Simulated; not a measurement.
# Se: trial inputs, part 3 of 3

Aim: change settings of a sound input for Se at random, sound and unsound, see how each run ends, and step back from each failure until it runs.

DFT PBE, scalar-relativistic, plane waves, PAW for the reference; the trials change it, as their inputs show. The steps go on from the part before.

These settings were drawn at random to show what each does; none of the numbers is a converged property of the crystal.

The input of step 2, to which the differences refer:

```yaml
crystal:
  lattice:
    - [0.0, 3.12556657, 3.12556657]
    - [3.12556657, 0.0, 3.12556657]
    - [3.12556657, 3.12556657, 0.0]
  atoms:
    - { symbol: Se, position: [0.5, 0.5, 0.5] }
    - { symbol: Se, position: [0.75, 0.75, 0.75] }
basis:
  ecutwfc: 420
kpoints:
  mp_grid: { grid: [6, 6, 6] }
hamiltonian:
  xc: pbe
scf:
  occupations: { method: gaussian, width: 0.1 }
output:
  forces: true
  stress: true
  eigenvalues: true
```

## Step 7: Trial 2, with the task set back

input.yaml reads:

```yaml
crystal:
  lattice:
    - [0.0, 3.12556657, 3.12556657]
    - [3.12556657, 0.0, 3.12556657]
    - [3.12556657, 3.12556657, 0.0]
  atoms:
    - { symbol: Se, position: [0.5, 0.5, 0.5] }
    - { symbol: Se, position: [0.75, 0.75, 0.75] }
basis:
  ecutwfc: "17 Ry"
kpoints:
  mp_grid: { grid: [2, 2, 2] }
hamiltonian:
  xc: pbe
scf:
  occupations: { method: gaussian, width: 0.1 }
  convergence: { dr2_threshold: "1e-10 eV" }
output:
  forces: true
  stress: true
  eigenvalues: true
```

The run is started by

```console
dft run input.yaml --threads 1 --pin off --max-ram 1331MiB --backend cpu --events-out ev --progress --plain --runs-dir out
```

Log, cut to the lines that bear on the results:

```text
Warning: basis.ecutwfc = 231.296783090898 eV is below the records' recommended 420 eV, and the density's cutoff is lower with it unless basis.ecutrho_ratio is high enough to keep the records' density cutoff: compare with a run at a higher cutoff
Warning: RAYON_NUM_THREADS=1 ignored (pool sized by the plan → 1); use --threads N
[...]
Pseudopotentials: kind: paw
Pseudopotential: Se, paw, valence charge 16, recommended cutoff 420 eV (normal), Se.paw
Functional definition: PBE
[...]
Crystal: 2 atoms, lattice volume = 61.068 Å³
[...]
Fermi energy:    6.213677 eV
[...]
--- Forces (eV/Å), atoms counted from 1 ---
  atom   1  Se     0.00000000     0.00000000    -0.00000000
  atom   2  Se    -0.00000000    -0.00000000     0.00000000
[...]
--- Stress (GPa, compression-positive) ---
       -4.214666      -0.000000      -0.000000
        0.000000      -4.214666       0.000000
        0.000000       0.000000      -4.214666
  P = ⅓ Tr σ = -4.2147 GPa (-42.147 kbar)
--- Band table (eV) ---
  k-point 0: bands = ["-44.4667", "-44.4667", "-44.4667", "-44.4293", "-44.4293", "-44.4253", "-44.4253", "-44.4105", "-44.4105", "-44.4105", "-9.5860", "-4.3271", "2.4332", "2.4332", "2.4332", "5.1637", "5.1637", "5.1637", "10.4197", "13.8887"]
[...]
```

Wall time 0.66 s (1 thread of an Arm CPU, shared host); peak memory 0.31 GiB.

The run converges in 7 SCF iterations on 3 irreducible k-points: energy 671 meV per atom above the reference, pressure -4.21 GPa, no gap on the mesh. It warns that the cutoff lies under the recommended one.

## Step 8: Trial 3

Changes to input.yaml since step 2:

```diff
@@ -9,7 +9,8 @@
 basis:
-  ecutwfc: 420
+  ecutwfc: 380
 kpoints:
-  mp_grid: { grid: [6, 6, 6] }
+  mp_grid: { grid: [1, 7, 5] }
 hamiltonian:
   xc: pbe
+  dispersion: d4
 scf:
```

The run is started by

```console
dft run input.yaml --threads 1 --pin off --max-ram 1331MiB --backend cpu --events-out ev --progress --plain --runs-dir out
```

Log, cut to the lines that bear on the results:

```text
Warning: basis.ecutwfc = 380 eV is below the records' recommended 420 eV, and the density's cutoff is lower with it unless basis.ecutrho_ratio is high enough to keep the records' density cutoff: compare with a run at a higher cutoff
Warning: crystal.symmetry: narrowed to the stabiliser of the k-point mesh — unitary ops 48 → 4; excluded 44 operations that carry a point of the 1×7×5 mesh (shift [0, 0, 0]) off the mesh (the run samples exactly the mesh kpoints.mp_grid names, as under crystal.symmetry.detect: false, and [...]
Warning: RAYON_NUM_THREADS=1 ignored (pool sized by the plan → 1); use --threads N
[...]
Pseudopotentials: kind: paw
[...]
Free energy (F): -10937.240783 eV
[...]
E sigma→0 (E₀):  -10937.235754 eV
Entropy (-TS):   -0.010059 eV (-5.029 meV/atom)
Fermi energy:    6.016789 eV
[...]
--- Forces (eV/Å), atoms counted from 1 ---
  atom   1  Se     1.41302869    -0.12526249     0.12526249
  atom   2  Se    -1.41302869     0.12526249    -0.12526249
[...]
--- Stress (GPa, compression-positive) ---
      -12.470527      -0.064154       0.064154
       -0.064151       6.514371       7.684931
        0.064151       7.684931       6.514371
  P = ⅓ Tr σ = 0.1861 GPa (1.861 kbar)
--- Band table (eV; the first three rows and the last of 18) ---
  k-point 0: bands = ["-42.4789", "-42.4744", "-42.4608", "-42.4566", "-42.3626", "-42.3482", "-42.3400", "-42.3263", "-42.3089", "-42.2954", "-9.3229", "-3.9736", "2.5389", "2.6864", "2.7363", "5.2660", "5.3605", "5.4604", "10.5576", "13.7649"]
[...]
```

Run time: 2.2 s. Hardware: 1 thread of an Arm CPU, shared host; peak memory 0.35 GiB.

The run converges in 7 SCF iterations on 18 irreducible k-points: pressure 0.19 GPa, largest force 1.424 eV/Å, no gap on the mesh. It warns that the cutoff lies under the recommended one; that the mesh lowers the symmetry.

## Step 9: Trial 4

Changes to input.yaml since step 2:

```diff
@@ -9,3 +9,3 @@
 basis:
-  ecutwfc: 420
+  ecutwfc: "47 Ry"
 kpoints:
@@ -13,3 +13,3 @@
 hamiltonian:
-  xc: pbe
+  xc: pw92
 scf:
```

The run is started by

```console
dft run input.yaml --threads 1 --pin off --max-ram 1331MiB --backend cpu --events-out ev --progress --plain --runs-dir out
```

Log, cut to the lines that bear on the results:

```text
[...]
SCF converged after 6 iterations
Free energy (F): -10765.401808 eV
[...]
E sigma→0 (E₀):  -10765.398218 eV
Entropy (-TS):   -0.007182 eV (-3.591 meV/atom)
Fermi energy:    5.799399 eV
[...]
--- Forces (eV/Å), atoms counted from 1 ---
  atom   1  Se    -0.00000000    -0.00000000    -0.00000000
  atom   2  Se    -0.00000000     0.00000000     0.00000000
[...]
--- Stress (GPa, compression-positive) ---
       -1.769268      -0.000000      -0.000000
        0.000000      -1.769268      -0.000000
       -0.000000       0.000000      -1.769268
  P = ⅓ Tr σ = -1.7693 GPa (-17.693 kbar)
--- Band table (eV; the first three rows and the last of 16) ---
  k-point 0: bands = ["-42.9274", "-42.9274", "-42.9274", "-42.9216", "-42.9216", "-42.9080", "-42.9080", "-42.9050", "-42.9050", "-42.9050", "-9.7164", "-4.4282", "2.3071", "2.3071", "2.3071", "5.0031", "5.0031", "5.0031", "9.8798", "13.4508"]
[...]
```

It took 3.5 s on 1 thread of an Arm CPU, shared host; peak memory 0.38 GiB.

The run converges in 6 SCF iterations on 16 irreducible k-points: pressure -1.77 GPa, no gap on the mesh.

## Step 10: The trials side by side

What follows sums up all 3 parts.

```
trial                                                             keys drawn  first outcome                  set back  last run, energy against the reference (per atom)  its CPU time
    1  the band count, the structure, the SCF limits, the k-points, the task        refused  the band count, the task                                          -99.7 meV         2.9 s
    2        the wavefunction cutoff, the SCF limits, the k-points, the task  not converged                  the task                                            671 meV        0.63 s
    3       the dispersion correction, the wavefunction cutoff, the k-points      converged                      none                                                n/a         2.2 s
    4                  the wavefunction cutoff, the k-points, the functional      converged                      none                                                n/a         3.5 s
```

Of the 4 drawn inputs in this table 2 converged at once. Energies (at zero smearing) are compared only where functional, U, dispersion, potentials, charge, fields and number of atoms are the reference's. The inputs are trials, many of them unsound on purpose. Their numbers show the effect of the settings and aren't properties of the material.
